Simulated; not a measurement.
# K⁺ in [Ar]: an all-electron calculation

What are the levels of the potassium ion K+, how large are its shells, and how does its energy divide?

Program: a radial shooting solver on a logarithmic mesh, Libxc functionals. Level of theory: scalar-relativistic Kohn-Sham, PBE, spin-unpolarised, spherical densities, finite nucleus. These are calculated values, not measurements, unless marked.

### Step 1. Starting point

- element: potassium (Z = 19)
- charge: +1
- electrons: 18
- configuration: [Ar]
- nuclear rms radius: 3.4349 fm

The outer shells:

K⁺
```
[Ne] core
3s [↑↓]
3p [↑↓][↑↓][↑↓]
```

### Step 2. Self-consistent calculation

Input:

```text
Z 19
configuration [Ar] 4s0 3d0
relativity scalar-relativistic
functional pbe,pbe
spin unpolarised
nucleus finite rms 3.4349 fm
c 137.035999084
```

Run with:

```console
$ python run_ks.py task.json out
```

The same process makes all the runs of this session.

Q: Predict the outcome of this run.

**Answer**, as computed:

```
                        quantity                value
                    total energy   -601.92737 hartree
exchange-correlation share of it               5.52 %
                            −T/E               1.0060
          highest occupied level       3p, -24.884 eV
    most extended occupied level  3p, <r> = 1.43 bohr
 radius at density 0.001 e/bohr³            3.31 bohr
    maxima of the radial density                    3
         ionisation energy, NIST     31.625 (exp.) eV
```

What this shows: The radial density shows 3 maxima for 3 occupied principal shells. −T/E is 1.006: with relativity the kinetic term as defined here no longer equals −E. The top level binds by 24.884 eV, 79 % of the NIST ionisation energy of 31.625 eV; the potential of a semilocal functional falls off too fast, so its top eigenvalue is too shallow. 

**Sources of the measured values.**

From NIST: ionisation energy of K⁺ 31.625 eV.

Cost: the run behind this took 0.09 s (wall time) on one thread of Arm Neoverse N1. The host was shared, so the time is rough.
